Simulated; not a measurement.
# C2H9NSi: single points with varied inputs, part 2 of 2

Gaussian basis; the settings change from run to run. The steps go on from the part before.

**9. revPBE0/aug-cc-pVTZ**

Options: finite nuclei.

File in.yaml:

```yaml
crystal:
  periodic: [false, false, false]
  atoms:
    - {symbol: C, position_ang: [-0.853399, 1.051464, -0.567418]}
    - {symbol: N, position_ang: [-0.064295, 0.101377, 0.176945]}
    - {symbol: C, position_ang: [1.257324, 0.576782, 0.503671]}
    - {symbol: Si, position_ang: [-0.404351, -1.580401, 0.101948]}
    - {symbol: H, position_ang: [-0.416110, 1.292475, -1.548479]}
    - {symbol: H, position_ang: [-0.947511, 1.991470, -0.009415]}
    - {symbol: H, position_ang: [-1.860696, 0.663664, -0.735383]}
    - {symbol: H, position_ang: [1.197400, 1.509099, 1.079020]}
    - {symbol: H, position_ang: [1.870059, 0.778322, -0.388362]}
    - {symbol: H, position_ang: [1.787117, -0.156700, 1.115698]}
    - {symbol: H, position_ang: [0.068741, -2.275320, -1.137069]}
    - {symbol: H, position_ang: [-1.879715, -1.752298, 0.167039]}
    - {symbol: H, position_ang: [0.265635, -2.234734, 1.256705]}
basis:
  gaussian: {orbitals: aug-cc-pVTZ, nuclear_model: gaussian}
hamiltonian: {xc: {name: revPBE0}}
```

Launch:

```
$ dft run in.yaml --threads 4 --pin off --events-out ev --progress --plain --max-ram 10444MiB
```

The program printed:

```text
Functional definition: revPBE0
  name "revPBE0"
  cite "Zhang & Yang, Phys. Rev. Lett. 80, 890 (1998) doi:10.1103/PhysRevLett.80.890"
  cite "Adamo & Barone, J. Chem. Phys. 110, 6158 (1999) doi:10.1063/1.478522"
  cite "Perdew, Burke & Ernzerhof, Phys. Rev. Lett. 77, 3865 (1996) doi:10.1103/PhysRevLett.77.3865"
  parameter a = 0.25
  parameter kappa = 1.245
  parameter beta = 0.06672455060314922
  exchange = (1 - a)*pbe_x(kappa = kappa, mu = beta*pi^2/3) + a*exact_x
  correlation = pbe_c(beta = beta)
1529 factors; their error is unknown
mean field evaluation 1: about -11577.7457 eV, gradient 6.4e1 eV
mean field evaluation 2: about -11562.5994 eV, gradient 1.0e2 eV
mean field evaluation 4: about -11586.9743 eV, gradient 5.9e0 eV
mean field evaluation 8: about -11587.0404 eV, gradient 3.4e-2 eV
mean field evaluation 16: about -11587.0601 eV, gradient 4.9e-5 eV
mean field -11587.06012932 eV, -425.8166057609 hartree, gradient 4.9e-5 eV, S^2 0.000000; 0 other end points of the search recorded, 0 dependent functions left out
reference -11587.06020142 eV, -425.8166084108 hartree; 21, 21 occupied and 374, 374 virtual orbitals, 1529 factors
Total energy: -11587.06020142 eV, -425.8166084108 hartree
```

Run time: 3.8 s. Hardware: 4 threads of INTEL XEON PLATINUM 8581C at 2.10GHz, shared host; peak memory 1.1 GiB.

**10. B2GP-PLYP/def2-mTZVPP**

Options: atoms shaken by 0.03 Å, a point charge of 1.00 e beside it, high accuracy.

File in.yaml:

```yaml
crystal:
  periodic: [false, false, false]
  atoms:
    - {symbol: C, position_ang: [-0.889309, 1.046610, -0.570604]}
    - {symbol: N, position_ang: [-0.017255, 0.127063, 0.211478]}
    - {symbol: C, position_ang: [1.283099, 0.552418, 0.468654]}
    - {symbol: Si, position_ang: [-0.441353, -1.601997, 0.107505]}
    - {symbol: H, position_ang: [-0.437994, 1.256407, -1.552501]}
    - {symbol: H, position_ang: [-0.978316, 1.950573, 0.005893]}
    - {symbol: H, position_ang: [-1.866039, 0.627370, -0.689564]}
    - {symbol: H, position_ang: [1.190227, 1.515290, 1.012938]}
    - {symbol: H, position_ang: [1.883402, 0.743888, -0.393783]}
    - {symbol: H, position_ang: [1.776469, -0.167950, 1.117418]}
    - {symbol: H, position_ang: [0.087321, -2.226724, -1.100503]}
    - {symbol: H, position_ang: [-1.884364, -1.739656, 0.090294]}
    - {symbol: H, position_ang: [0.204057, -2.293962, 1.253333]}
basis:
  gaussian: {orbitals: def2-mTZVPP, point_charges: [{charge: 1.00, position_ang: [5.763, 0.623, -0.546]}]}
hamiltonian: {xc: {name: B2GP-PLYP}}
accuracy: high
output: {forces: true}
```

Launched as before.

The program printed:

```text
Functional definition: B2GP-PLYP
  name "B2GP-PLYP"
  cite "Karton, Tarnopolsky, Lamère, Schatz & Martin, J. Phys. Chem. A 112, 12868 (2008) doi:10.1021/jp801805p"
  cite "Becke, Phys. Rev. A 38, 3098 (1988) doi:10.1103/PhysRevA.38.3098"
  cite "Lee, Yang & Parr, Phys. Rev. B 37, 785 (1988) doi:10.1103/PhysRevB.37.785"
  parameter a = 0.65
  parameter c = 0.36
  exchange = (1 - a)*b88_x + a*exact_x
  correlation = (1 - c)*lyp_c + c*(mp2_os + mp2_ss)
2992 factors; integrals over basis functions are off by at most 1.6e-8 eV
mean field evaluation 1: about -11569.0216 eV, gradient 4.4e1 eV
mean field evaluation 2: about -11569.0637 eV, gradient 4.4e1 eV
mean field evaluation 4: about -11573.1627 eV, gradient 4.7e0 eV
mean field evaluation 8: about -11573.2092 eV, gradient 2.0e-1 eV
mean field evaluation 16: about -11573.2093 eV, gradient 5.3e-5 eV
mean field -11573.20931392 eV, -425.3075976836 hartree, gradient 6.3e-8 eV, S^2 0.000000; 0 other end points of the search recorded, 0 dependent functions left out
8 core orbitals not correlated: weight in the atoms' cores, before any rotation towards them, 1.000 or more for the frozen orbitals, at most 0.000 for the correlated occupied ones
reference -11573.20933601 eV, -425.3075984953 hartree; 13, 13 occupied and 113, 113 virtual orbitals, 2992 factors
second order -19.04398768 eV of doubles, -0.00000000 eV of singles
the calculation of the forces begins
Total energy: -11580.06517157 eV, -425.5595458052 hartree
Atom 0 at    -0.889309     1.046610    -0.570604 Å, force     1.735724    -0.395595     0.435520 eV/Å
Atom 1 at    -0.017255     0.127063     0.211478 Å, force    -2.899533    -2.119714    -1.087965 eV/Å
Atom 2 at     1.283099     0.552418     0.468654 Å, force     0.125875     1.278256     1.636956 eV/Å
Atom 3 at    -0.441353    -1.601997     0.107505 Å, force     0.879215     1.064359     0.443256 eV/Å
Atom 4 at    -0.437994     1.256407    -1.552501 Å, force    -0.291677     0.094903     0.159185 eV/Å
Atom 5 at    -0.978316     1.950573     0.005893 Å, force    -0.111286     0.639839     0.013078 eV/Å
Atom 6 at    -1.866039     0.627370    -0.689564 Å, force    -0.470208    -0.295086    -0.127191 eV/Å
Atom 7 at     1.190227     1.515290     1.012938 Å, force     0.554120    -0.288184    -0.063962 eV/Å
Atom 8 at     1.883402     0.743888    -0.393783 Å, force     0.686530     0.060028    -1.077061 eV/Å
Atom 9 at     1.776469    -0.167950     1.117418 Å, force     0.200887     0.033513     0.064431 eV/Å
Atom 10 at     0.087321    -2.226724    -1.100503 Å, force     0.143015    -0.234016    -0.396387 eV/Å
Atom 11 at    -1.884364    -1.739656     0.090294 Å, force    -0.377914     0.034795     0.097200 eV/Å
Atom 12 at     0.204057    -2.293962     1.253333 Å, force    -0.138061     0.132510    -0.103175 eV/Å
Dipole moment:    -0.234621     0.081220    -0.060854 e Å
```

Run time: 9.5 s. Hardware: 4 threads of INTEL XEON PLATINUM 8581C at 2.10GHz, shared host; peak memory 0.71 GiB.

Largest force 3.753 eV/Å, dipole 1.23 D.

**11. The runs in one table**

| level | charge | multiplicity | geometry | functions | energy (eV) | time |
| --- | --- | --- | --- | --- | --- | --- |
| HSE06/def2-TZVPP | 0 | 3 | relaxed | 261 | -11576.702 | 12 s |
| CCSD/cc-pVTZ | 0 | 1 | relaxed | 250 | -11569.490 | 28 s |
| SPW92/cc-pVTZ-DK | -1 | 2 | relaxed, point charge | 250 | -11538.770 | 9 s |
| wB97/def2-TZVP | 0 | 1 | relaxed | 184 | -11589.232 | 2.5 s |
| PBE-QIDH/def2-TZVPP | 0 | 1 | relaxed | 261 | -11579.592 | 8.5 s |
| wPBEh/aug-cc-pVTZ | -1 | 2 | relaxed | 395 | -11582.630 | 2.5 min |
| r2SCAN50/cc-pVTZ-DK | 1 | 2 | shaken | 250 | -11587.711 | 7 s |
| revPBE0/aug-cc-pVTZ | 0 | 1 | relaxed | 395 | -11587.060 | 3.8 s |
| B2GP-PLYP/def2-mTZVPP | 0 | 1 | shaken, point charge | 134 | -11580.065 | 9.5 s |

**12. What came out**

This closing draws on all 2 parts.

```
                                         quantity                       value
                                             runs                           9
                                         quickest       wB97/def2-TZVP, 2.5 s
                                          slowest  wPBEh/aug-cc-pVTZ, 2.5 min
spread of total energies, same state and geometry                     19.7 eV
```

**Reading.** Run time spans a factor of 62, from wB97/def2-TZVP to wPBEh/aug-cc-pVTZ. The jobs differ in tasks and options as well as level. Total energies at one charge and spin differ by 20 eV between levels, so only differences within one level mean anything. At the PBE0-D4/def2-TZVP geometry and in the same state, runs without warnings or point charges leave forces up to 0.21 eV/Å (PBE-QIDH/def2-TZVPP).

Hardware for the timed runs behind this: 4 threads of Intel Xeon Platinum 8581C. The machines were shared, and the program was a development build.
